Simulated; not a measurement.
# CH₅BCl₃N: reading failed and doubtful runs

Aim: try 3 inputs for CH₅BCl₃N as typed, read how each ends, and find what has to change.

Method: the settings change from run to run; program: unnamed code, Gaussian basis.

### 1 The relaxed structure

The structure was relaxed beforehand with PBE0-D4 in a triple-zeta def2 set.

SMILES `C[NH2+][B-](Cl)(Cl)Cl`, 11 atoms, charge 0, spin multiplicity 1.

Atoms are counted from 1 here; the program's logs count them from 0.

Bond lengths: C1–N2 1.476 Å, C1–H7 1.090 Å, C1–H8 1.087 Å, C1–H9 1.087 Å, N2–B3 1.614 Å, N2–H10 1.019 Å, N2–H11 1.019 Å, B3–Cl4 1.827 Å, B3–Cl5 1.835 Å, B3–Cl6 1.827 Å. Angles: N2–C1–H7 110.1°, N2–C1–H8 108.3°, N2–C1–H9 108.3°, H7–C1–H8 110.4°, H7–C1–H9 110.4°, H8–C1–H9 109.2°, C1–N2–B3 117.2°, C1–N2–H10 110.4°, C1–N2–H11 110.4°, B3–N2–H10 105.8°, B3–N2–H11 105.8°, H10–N2–H11 106.5°, N2–B3–Cl4 106.7°, N2–B3–Cl5 103.7°, N2–B3–Cl6 106.7°, Cl4–B3–Cl5 112.7°, Cl4–B3–Cl6 113.6°, Cl5–B3–Cl6 112.7°.

### 2 Attempt 1

File in.yaml:

```yaml
crystal:
  periodic: [false, false, false]
  atoms:
    - {symbol: C, position_ang: [0.133876, -1.081922, 0.824139]}
    - {symbol: N, position_ang: [0.548424, -0.125419, -0.220774]}
    - {symbol: B, position_ang: [-0.486241, 1.056710, -0.591287]}
    - {symbol: Cl, position_ang: [-2.008442, 0.249700, -1.199378]}
    - {symbol: Cl, position_ang: [0.384946, 2.001252, -1.900760]}
    - {symbol: Cl, position_ang: [-0.735064, 2.032134, 0.933502]}
    - {symbol: H, position_ang: [0.914460, -1.825403, 0.982081]}
    - {symbol: H, position_ang: [-0.787400, -1.561476, 0.501922]}
    - {symbol: H, position_ang: [-0.052523, -0.526829, 1.740490]}
    - {symbol: H, position_ang: [1.415903, 0.337787, 0.045393]}
    - {symbol: H, position_ang: [0.737562, -0.613633, -1.094726]}
basis:
  gaussian: {orbitals: aug-cc-pVTZ, nuclear_model: gaussian}
magnetization: {spin_polarized: true, initial_magnetization: 1}
hamiltonian: {xc: {name: RPBE}}
accuracy: high
```

The run is started by

```
> dft run in.yaml --threads 4 --pin off --events-out ev --progress --plain --max-ram 11315MiB
```

The program printed:

```text
Error: a molecule whose nuclei and cores have a total charge of 74 cannot have a net charge of 0 together with 1 unpaired electrons
```

Wall time 0.05 s (4 threads of Arm Neoverse V2, shared host).

What is wrong: Refused before any calculation. The number of unpaired electrons doesn't fit the electron count. Fix: make charge and initial_magnetization agree: an even electron count takes an even number of unpaired electrons.

### 3 Attempt 2

File in.yaml:

```yaml
crystal:
  periodic: [false, false, false]
  atoms:
    - {symbol: C, position_ang: [0.261234, -2.086865, 1.458846]}
    - {symbol: N, position_ang: [0.990338, -0.215133, -0.418324]}
    - {symbol: B, position_ang: [-1.037018, 2.010716, -1.189598]}
    - {symbol: Cl, position_ang: [-3.838167, 0.446636, -2.258101]}
    - {symbol: Cl, position_ang: [0.802924, 3.882532, -3.603151]}
    - {symbol: Cl, position_ang: [-1.420286, 3.816558, 1.768600]}
    - {symbol: H, position_ang: [1.703054, -3.420518, 1.805514]}
    - {symbol: H, position_ang: [-1.563289, -2.994210, 0.964663]}
    - {symbol: H, position_ang: [-0.066724, -1.010423, 3.236561]}
    - {symbol: H, position_ang: [2.773696, 0.693649, 0.159297]}
    - {symbol: H, position_ang: [1.457217, -1.279685, -2.171987]}
basis:
  gaussian: {orbitals: def2-mTZVPP}
hamiltonian: {xc: {name: B2GP-PLYP}}
output: {forces: true}
```

The command is unchanged.

The program printed:

```text
Functional definition: B2GP-PLYP
  name "B2GP-PLYP"
  cite "Karton, Tarnopolsky, Lamère, Schatz & Martin, J. Phys. Chem. A 112, 12868 (2008) doi:10.1021/jp801805p"
  cite "Becke, Phys. Rev. A 38, 3098 (1988) doi:10.1103/PhysRevA.38.3098"
  cite "Lee, Yang & Parr, Phys. Rev. B 37, 785 (1988) doi:10.1103/PhysRevB.37.785"
  parameter a = 0.65
  parameter c = 0.36
  exchange = (1 - a)*b88_x + a*exact_x
  correlation = (1 - c)*lyp_c + c*(mp2_os + mp2_ss)
1518 factors; integrals over basis functions are off by at most 7.5e-4 eV
mean field evaluation 1: about -40756.8483 eV, gradient 7.0e1 eV
mean field evaluation 2: about -40756.8584 eV, gradient 6.9e1 eV
mean field evaluation 4: about -40747.3837 eV, gradient 8.8e1 eV
mean field evaluation 8: about -40779.7085 eV, gradient 2.6e1 eV
mean field evaluation 16: about -40784.9619 eV, gradient 3.4e0 eV
mean field evaluation 32: about -40785.0809 eV, gradient 1.1e0 eV
mean field evaluation 64: about -40785.0940 eV, gradient 3.1e-1 eV
mean field evaluation 96: about -40773.7594 eV, gradient 3.2e1 eV
mean field evaluation 128: about -40777.9348 eV, gradient 1.0e1 eV
mean field -40785.09862082 eV, -1498.8247291823 hartree, gradient 1.7e-6 eV, S^2 0.000000; 8 other end points of the search recorded, 0 dependent functions left out; unrestricted orbitals would lower it
18 core orbitals not correlated: weight in the atoms' cores, before any rotation towards them, 1.000 or more for the frozen orbitals, at most 0.000 for the correlated occupied ones
reference -40785.09882443 eV, -1498.8247366649 hartree; 19, 19 occupied and 131, 131 virtual orbitals, 1518 factors
second order -44.63323099 eV of doubles, -0.00000000 eV of singles
the calculation of the forces begins
Total energy: -40801.16678758 eV, -1499.4152234196 hartree
Atom 0 at     0.261234    -2.086865     1.458846 Å, force    -0.037417    -0.866367     1.392191 eV/Å
Atom 1 at     0.990338    -0.215133    -0.418324 Å, force     1.238703    -0.418994    -0.431997 eV/Å
Atom 2 at    -1.037018     2.010716    -1.189598 Å, force    -0.020848    -0.399875     0.150709 eV/Å
Atom 3 at    -3.838167     0.446636    -2.258101 Å, force     0.345303     0.160537     0.121291 eV/Å
Atom 4 at     0.802924     3.882532    -3.603151 Å, force    -0.014676    -0.074530     0.051805 eV/Å
Atom 5 at    -1.420286     3.816558     1.768600 Å, force     0.037603    -0.114911    -0.149917 eV/Å
Atom 6 at     1.703054    -3.420518     1.805514 Å, force    -2.356570     2.160249    -0.613780 eV/Å
Atom 7 at    -1.563289    -2.994210     0.964663 Å, force     2.629760     1.324204     0.588123 eV/Å
Atom 8 at    -0.066724    -1.010423     3.236561 Å, force     0.492053    -1.484211    -2.606976 eV/Å
Atom 9 at     2.773696     0.693649     0.159297 Å, force    -2.060551    -1.486404    -0.815205 eV/Å
Atom 10 at     1.457217    -1.279685    -2.171987 Å, force    -0.253359     1.200302     2.313756 eV/Å
Dipole moment:     0.719324    -1.097713     0.503658 e Å
```

It took 23 s on 4 threads of Arm Neoverse V2, shared host; peak memory 0.67 GiB.

What is wrong: The run converged, but a converged run isn't a right one. The coordinates are in bohr but typed as ångström. The shortest distance is 1.99 Å (C1–H7), against 1.02 Å in the relaxed molecule. Its energy is no property of the relaxed molecule. Fix: take the coordinates from the file in ångström.

### 4 Attempt 3

File in.yaml:

```yaml
crystal:
  periodic: [false, false, false]
  atoms:
    - {symbol: C, position_ang: [0.133876, -1.081922, 0.824139]}
    - {symbol: N, position_ang: [0.548424, -0.125419, -0.220774]}
    - {symbol: B, position_ang: [-0.486241, 1.056710, -0.591287]}
    - {symbol: Cl, position_ang: [-2.008442, 0.249700, -1.199378]}
    - {symbol: Cl, position_ang: [0.384946, 2.001252, -1.900760]}
    - {symbol: Cl, position_ang: [-0.735064, 2.032134, 0.933502]}
    - {symbol: H, position_ang: [0.914460, -1.825403, 0.982081]}
    - {symbol: H, position_ang: [-0.787400, -1.561476, 0.501922]}
    - {symbol: H, position_ang: [-0.052523, -0.526829, 1.740490]}
    - {symbol: H, position_ang: [1.415903, 0.337787, 0.045393]}
    - {symbol: H, position_ang: [0.737562, -0.613633, -1.094726]}
basis:
  gaussian: {orbitals: "6-31G*"}
total_charge: 3
magnetization: {spin_polarized: true, initial_magnetization: 1}
hamiltonian: {xc: {name: PBE0}}
```

Same command.

The program printed:

```text
Functional definition: PBE0
  name "PBE0"
  cite "Adamo & Barone, J. Chem. Phys. 110, 6158 (1999) doi:10.1063/1.478522"
  cite "Perdew, Burke & Ernzerhof, Phys. Rev. Lett. 77, 3865 (1996) doi:10.1103/PhysRevLett.77.3865"
  parent pbe
  parameter a = 0.25
  parameter kappa = 0.804
  parameter beta = 0.06672455060314922
  exchange = (1 - a)*pbe_x(kappa = kappa, mu = beta*pi^2/3) + a*exact_x
  correlation = pbe_c(beta = beta)
1082 factors; integrals over basis functions are off by at most 6.9e-4 eV
mean field evaluation 1: about -40768.5160 eV, gradient 6.8e1 eV
mean field evaluation 2: about -40682.7633 eV, gradient 1.2e2 eV
mean field evaluation 4: about -40763.1518 eV, gradient 5.1e1 eV
mean field evaluation 8: about -40790.3039 eV, gradient 4.6e0 eV
mean field evaluation 16: about -40790.9626 eV, gradient 7.1e-1 eV
mean field evaluation 32: about -40791.5075 eV, gradient 3.3e-2 eV
mean field evaluation 64: about -40791.0084 eV, gradient 4.9e-2 eV
mean field evaluation 96: about -40791.4946 eV, gradient 3.0e-6 eV
mean field evaluation 128: about -40791.5131 eV, gradient 6.1e-2 eV
mean field evaluation 160: about -40791.4552 eV, gradient 2.7e-1 eV
mean field evaluation 192: about -40791.5155 eV, gradient 1.0e-2 eV
mean field -40791.51566222 eV, -1499.0605511042 hartree, gradient 5.3e-6 eV, S^2 1.752747; 10 other end points of the search recorded, 0 dependent functions left out
reference -40791.51568535 eV, -1499.0605519541 hartree; 36, 35 occupied and 76, 77 virtual orbitals, 1082 factors
Total energy: -40791.51568535 eV, -1499.0605519541 hartree
```

Wall time 46 s (4 threads of Arm Neoverse V2, shared host); peak memory 0.51 GiB.

**Diagnosis.** The run converged, but a converged run isn't a right one. The charge is far from anything that the molecule holds. The typed spin has to follow the charge. It asks for charge +3; the species has 0. Its energy belongs to another ion. Fix: type the charge that the molecule really has.

### 5 How the tries ended

| attempt | level | ended | cause | time |
| --- | --- | --- | --- | --- |
| 1 | RPBE/aug-cc-pVTZ | refused | the number of unpaired electrons doesn't fit the electron count | 0.05 s |
| 2 | B2GP-PLYP/def2-mTZVPP | converged | the coordinates are in bohr but typed as ångström | 23 s |
| 3 | PBE0/6-31G* | converged | the charge is far from anything that the molecule holds | 46 s |

1 refused, 2 converged. A refusal costs next to no computing time. The dangerous case is the input that converges on a wrong geometry, charge, spin, basis or grid: often only a look at the input shows it.
